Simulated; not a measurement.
# InSe: response to strain, part 2 of 2

Aim: deform InSe (equal xx and yy strain of -2 %) and compute stress, forces and field gradients with LAPW, PAW and all-electron datasets made for the crystal.

DFT PBE; a database cell (COD). «Crystal datasets» are all-electron PAW datasets made for this crystal. Earlier steps stand in the parts before.

## 5. Datasets made for this crystal

A COD entry behind a cell of this session may itself be a prediction, so a difference from it is no test against experiment.

File input.yaml:

```yaml
crystal:
  lattice:
    - [1.9599996573, 1.1316063298, 8.31667]
    - [-1.9599996573, 1.1316063298, 8.31667]
    - [0.0, -2.2632126595, 8.31667]
  atoms:
    - { symbol: In, position: [0.0, 0.0, 0.0] }
    - { symbol: In, position: [0.1122, 0.1122, 0.1122] }
    - { symbol: Se, position: [0.6155, 0.6155, 0.6155] }
    - { symbol: Se, position: [0.83, 0.83, 0.83] }
kpoints:
  mp_grid: { grid: [7, 7, 7] }
scf:
  occupations: { method: fermi_dirac, width: 0.01 }
hamiltonian:
  xc: pbe
  pseudopotentials: { kind: all_electron, datasets: crystal }
output:
  forces: true
  stress: true
  eigenvalues: true
  efg: { contact_densities: true }
```

Launch:

```
$ dft run input.yaml --threads 1 --pin off --max-ram 4096MiB --backend cpu --events-out ev --progress --plain --runs-dir out
```

Output:

```text
basis.fft_grid_basis auto: the FFT boxes are laid along the combinations [[1, 0, -1], [0, 1, -1], [0, 0, 1]] of the cell's own vectors, 3.920, 3.920 and 8.619 Å long. The dense box has 20×20×45 points. Along the cell's own vectors, as sized, it would have 45×45×45, 5.06 times as many. Of the 6 symmetry operations that the crystal satisfies within crystal.symmetry.tolerance (time reversal apart; of a slab, those that keep its plane) the dense box along the cell's own vectors carries 6, and the one as laid loses 4 of those. basis.fft_grid_basis: typed keeps the cell's own vectors: state it where this run's energies or levels are differenced outside the engine with another run's, or held beside a run that keeps those vectors.
hamiltonian.pseudopotentials.datasets: crystal makes datasets for this crystal and solves the spheres of its atoms anew in each pass: cutoff 240.0 eV, the density's 960.0 eV; for an error of 0.50 meV an atom under PBE, 2.0 meV for the cell; an energy difference from a run of another recipe may be off by several times the error for the cell, under r2SCAN by more, where some 0.1 meV an atom stays at smaller errors; Se in spheres of 1.217 Å, 6 of its electrons in bands, 10 on its site; In in spheres of 1.376 Å, 13 of its electrons in bands, 8 on its site; only band paths and densities of states list, in semicore columns, the levels of the semicore shells that are solved separately: 3d of Se, 4s of In, 4p of In
In: output.efg is read without spin–orbit coupling, which moves field gradients at and beside such atoms by some per cent and up to a factor of two; PAW files take it under magnetization.noncollinear and magnetization.spin_orbit
Engine: dft
Pseudopotentials: kind: all_electron
Pseudopotential: In, paw, valence charge 21, recommended cutoff 240 eV (normal), Koelling and Harmon's equation, gaussian nucleus
Pseudopotential: Se, paw, valence charge 16, recommended cutoff 240 eV (normal), Koelling and Harmon's equation, gaussian nucleus
Functional definition: PBE
  parameter kappa = 0.804
  parameter beta = 0.06672455060314922
  exchange = pbe_x(kappa = kappa, mu = beta*pi^2/3)
  correlation = pbe_c(beta = beta)
Crystal: 4 atoms, lattice volume = 110.676 Å³
Basis set: ecut = 240 eV, 915 PW (Γ), FFT grids on a1−a3, a2−a3, a3, exchange–correlation on 40×40×90 points (8 copies of the dense FFT grid, shifted against one another)
Bands: 23, of which v1, the nominal top of the filled ones, is band 19 counted from 1 (18 counted from 0)
Symmetry: 6 space group operations
Space group: R3m (ITA 160), of the structure as read, at distance tolerance 4.8e-5 Å
k-points: 44 of 343 (time reversal used)
Non-local potential: In, projectors of the file, l = 0: 1, l = 1: 1, l = 2: 2
Non-local potential: Se, projectors of the file, l = 0: 1, l = 1: 1
PAW form: soft (Blöchl's): semilocal exchange-correlation on the pseudo side does not see the compensation charge
PAW one-centre angular grid: In, 590 points (default); XC on its mesh's 1869 points in the sphere
PAW one-centre angular grid: Se, 110 points (default); XC on its mesh's 1863 points in the sphere
Initial density: superposition of atomic densities (neutral atoms: chi_scale 0, normalization atom)
Initial wavefunctions: pseudopotential atomic-orbital guess
Functional: x = pbe(κ = 0.804, μ = 0.2195149727645171), c = pbe(β = 0.06672455060314922)
iter 1 solved again at ethr=4.68e-3 eV; its pass at ethr=1.00e-1 eV (dr2=1.78e0 eV) is discarded
SCF iter   1: F=—  HF=-452345.522829 eV  |F-HF|=—  |Δ(HF+E_count)|=         —  Δρ=2.90e-2  dr2=1.79e0  ethr=4.68e-3  ⟨swp⟩=3.1  Hψ=5048  notcnv=0
preconditioner: auto → Resta (q_TF=auto, 2.283 Å⁻¹)  ε∞=3.8  [insulator: Δε(μ)=1.022 eV  Ē_g=13.059 eV  σ=0.010 eV  W_gap=1.00  n_scr=30 (ndim 8)  ℏωp=21.8 eV  f_vac=0.002  D(μ)=0.00/eV (n_scr^D=0)  ε∞_Penn≈3.8]
SCF iter   2: F=—  HF=-452345.170032 eV  |F-HF|=—  |Δ(HF+E_count)|=   3.53e-1  Δρ=1.43e-2  dr2=2.68e-1  ethr=4.68e-3  ⟨swp⟩=3.1  Hψ=2351  notcnv=0
SCF iter   3: F=—  HF=-452345.141697 eV  |F-HF|=—  |Δ(HF+E_count)|=   2.83e-2  Δρ=5.30e-3  dr2=3.54e-2  ethr=7.05e-4  ⟨swp⟩=3.1  Hψ=2464  notcnv=0  defer=3
iter 4 solved again at ethr=6.91e-6 eV; its pass at ethr=9.32e-5 eV (dr2=2.63e-3 eV) is discarded
SCF iter   4: F=—  HF=-452345.146388 eV  |F-HF|=—  |Δ(HF+E_count)|=   4.69e-3  Δρ=1.42e-3  dr2=2.66e-3  ethr=6.91e-6  ⟨swp⟩=2.5  Hψ=4746  notcnv=0  defer=16
SCF iter   5: F=—  HF=-452345.147304 eV  |F-HF|=—  |Δ(HF+E_count)|=   9.16e-4  Δρ=5.95e-4  dr2=5.05e-4  ethr=6.91e-6  ⟨swp⟩=3.4  Hψ=2194  notcnv=0  defer=16
SCF iter   6: F=—  HF=-452345.147872 eV  |F-HF|=—  |Δ(HF+E_count)|=   5.68e-4  Δρ=2.15e-4  dr2=7.67e-5  ethr=1.33e-6  ⟨swp⟩=3.2  Hψ=2680  notcnv=0  defer=9
SCF iter   7: F=—  HF=-452345.147885 eV  |F-HF|=—  |Δ(HF+E_count)|=   1.35e-5  Δρ=7.40e-5  dr2=6.38e-6  ethr=2.02e-7  ⟨swp⟩=3.2  Hψ=2732  notcnv=0  defer=7
SCF iter   8: F=—  HF=-452345.147885 eV  |F-HF|=—  |Δ(HF+E_count)|=   3.40e-7  Δρ=2.88e-5  dr2=1.59e-6  ethr=1.68e-8  ⟨swp⟩=3.1  Hψ=2628  notcnv=0  defer=5
SCF iter   9: F=—  HF=-452345.147888 eV  |F-HF|=—  |Δ(HF+E_count)|=   3.28e-6  Δρ=1.05e-5  dr2=1.60e-7  ethr=4.18e-9  ⟨swp⟩=3.1  Hψ=2406  notcnv=0  defer=2
SCF iter  10: F=-452345.147888 eV  HF=-452345.147888 eV  |F-HF|=1.10e-8  |Δ(HF+E_count)|=   2.21e-7  Δρ=2.30e-6  dr2=7.97e-9  ethr=4.22e-10  ⟨swp⟩=3.0  Hψ=2166  notcnv=0  defer=2
SCF 1 converged in 10 iterations: F = -452345.147886 eV  dr2 = 7.97e-9
  Residual-converged pass: ⟨swp⟩=3.4  Hψ=2478  notcnv=0  max |occ|·‖R‖ = 6.7e-6 eV (tolerance 6.7e-6 eV)  dr2=8.21e-9  dr2_onsite=2.33e-9  max |Δocc| = 0.0e0
SCF converged after 10 iterations
Free energy (F): -452345.147886 eV
Harris-Foulkes:  -452345.147886 eV  (|F-HF|=1.10e-8)
Internal energy: -452345.147886 eV  (E = F + TS)
E sigma→0 (E₀):  -452345.147886 eV
Past the cutoff: the bands carry plane waves up to 1.75 times it, of which those up to 1.5 times it add -0.000336 eV an atom, each by itself; the spheres take 0.000443 eV an atom off the energy for waves past 1.75 times it
By the cutoff:   a pressure is off by up to 0.007 GPa (1.2 times the spheres' own share and the shells' term, over an atom's volume, and 0.004 GPa: a bound that held against runs at twice the plane waves)
Past the cutoffs: a stress includes 0.0024 GPa for waves and charges beyond them, in addition to the slope of what the spheres take
In the spheres:  the bands' charges fall short by 1.4e-6 e at most (sound up to 1e-3), those of shells solved beside the bands by 4.8e-8 e (sound up to 5e-4)
Fermi energy:    10.120296 eV
--- Per-component energies (eV) ---
  The terms above E_closure are by the made datasets' own strengths, without shells solved beside the bands.
--- Forces (eV/Å), atoms counted from 1 ---
  atom   1  In     0.00000000     0.00000000     0.58530613
  atom   2  In     0.00000000    -0.00000000    -0.57829071
  atom   3  Se     0.00000000    -0.00000000    -0.49725950
  atom   4  Se     0.00000000     0.00000000     0.49024378
  max |Σ_I F_I| component: 3.02e-7 eV/Å
--- Stress (GPa, compression-positive) ---
        6.299857       0.000000       0.000000
        0.000000       6.299857      -0.000000
        0.000000      -0.000000       3.958070
  P = ⅓ Tr σ = 5.5193 GPa (55.193 kbar)
  It holds what live shells' own plane waves past their cutoff add
--- PAW observables at the nuclei: V_zz in 10²¹ V/m², potentials from the cell's mean, atoms counted from 1 ---
  atom   1  In V_zz =   -10.657451   η = 0.0000   by run symmetry: allowed
            electrostatic potential = -7936.658888 V   contact ρ = 1132957.657318 e/Å³
  atom   2  In V_zz =   -10.669170   η = 0.0000   by run symmetry: allowed
            electrostatic potential = -7936.660326 V   contact ρ = 1132957.596741 e/Å³
  atom   3  Se V_zz =    -4.961663   η = 0.0000   by run symmetry: allowed
            electrostatic potential = -4710.675790 V   contact ρ = 262956.851720 e/Å³
  atom   4  Se V_zz =    -5.342371   η = 0.0000   by run symmetry: allowed
            electrostatic potential = -4710.675316 V   contact ρ = 262956.658566 e/Å³
--- Band table (eV; the first three rows and the last of 44) ---
  k-point 0: bands = ["-5.0434", "-4.8629", "-4.8629", "-4.7855", "-4.7855", "-4.7548", "-4.7548", "-4.6050", "-4.5799", "-4.5799", "-4.0184", "-3.5280", "3.2643", "6.3110", "8.1302", "8.5249", "8.5249", "8.6563", "8.6563", "11.7871"]
  k-point 1: bands = ["-5.0632", "-4.9442", "-4.8953", "-4.8573", "-4.7684", "-4.7615", "-4.7443", "-4.6268", "-4.5818", "-4.5152", "-3.7509", "-3.3128", "3.4362", "5.9402", "7.2837", "8.0092", "8.2536", "8.4293", "8.6096", "12.1522"]
  k-point 2: bands = ["-5.1732", "-5.0541", "-4.9721", "-4.8523", "-4.7764", "-4.7305", "-4.7124", "-4.6443", "-4.5848", "-4.4519", "-3.1746", "-2.8251", "3.6874", "4.9510", "5.9069", "7.6515", "7.7671", "7.9518", "8.6763", "11.6287"]
  k-point 43: bands = ["-5.0569", "-4.9334", "-4.9153", "-4.8576", "-4.7682", "-4.7614", "-4.7443", "-4.6327", "-4.5816", "-4.5152", "-3.6078", "-3.4660", "3.7782", "5.3285", "7.3884", "7.5685", "8.1797", "8.5136", "9.6472", "11.5085"]
```

It took 31 s on 1 thread of Intel Xeon Platinum 8375C at 2.90GHz (Ice Lake), shared host; peak memory 0.84 GiB.

Read from it: pressure 5.52 GPa; gap on the k mesh 0.93 eV (an odd mesh misses the zone boundary); largest force 0.585 eV/Å; Vzz In1 -10.66 (η = 0.00), In2 -10.67 (η = 0.00), Se3 -4.96 (η = 0.00), Se4 -5.34 (η = 0.00) (10²¹ V/m²).

## 6. Side by side

Stress (GPa, compression positive):

| method | xx | yy | zz | yz | xz | xy |
| --- | --- | --- | --- | --- | --- | --- |
| LAPW | 6.30 | 6.30 | 3.96 | 0.00 | 0.00 | 0.00 |
| PAW | 6.29 | 6.29 | 3.95 | 0.00 | 0.00 | 0.00 |
| crystal datasets | 6.30 | 6.30 | 3.96 | 0.00 | 0.00 | 0.00 |

Forces (eV/Å):

| atom | LAPW x | LAPW y | LAPW z | PAW x | PAW y | PAW z | crystal datasets x | crystal datasets y | crystal datasets z |
| --- | --- | --- | --- | --- | --- | --- | --- | --- | --- |
| In1 | 0.000 | 0.000 | 0.585 | 0.000 | 0.000 | 0.585 | 0.000 | 0.000 | 0.585 |
| In2 | 0.000 | 0.000 | -0.578 | 0.000 | 0.000 | -0.578 | 0.000 | 0.000 | -0.578 |
| Se3 | 0.000 | 0.000 | -0.497 | 0.000 | 0.000 | -0.496 | 0.000 | 0.000 | -0.497 |
| Se4 | 0.000 | 0.000 | 0.490 | 0.000 | 0.000 | 0.489 | 0.000 | 0.000 | 0.490 |

| method | pressure (GPa) | gap on the k mesh (eV) | largest force (eV/Å) | Vzz In1 (10²¹ V/m²) | Vzz In2 (10²¹ V/m²) | Vzz Se3 (10²¹ V/m²) | SCF cycles, all passes |
| --- | --- | --- | --- | --- | --- | --- | --- |
| LAPW | 5.52 | 0.93 | 0.585 | – | – | – | 10 |
| PAW | 5.51 | 0.93 | 0.585 | -10.64 | -10.66 | -4.89 | 7 |
| crystal datasets | 5.52 | 0.93 | 0.585 | -10.66 | -10.67 | -4.96 | 10 |

## 7. Summary of results

The summary covers parts 1 to 2.

| quantity | value |
| --- | --- |
| pressure | LAPW 5.52, PAW 5.51, crystal datasets 5.52 GPa |
| largest shear or deviatoric stress (LAPW) | 1.56 GPa |

In words: The largest part of the stress beyond the pressure is 1.56 GPa in size, in the zz component; the atoms are carried along and not relaxed. No run of the undeformed cell stands beside it, so the pressure holds what the given cell had before the change. PAW: stress within 0.01 GPa of LAPW, forces within 1 meV/Å. Crystal datasets: stress within 0.01 GPa of LAPW, forces within 1 meV/Å.
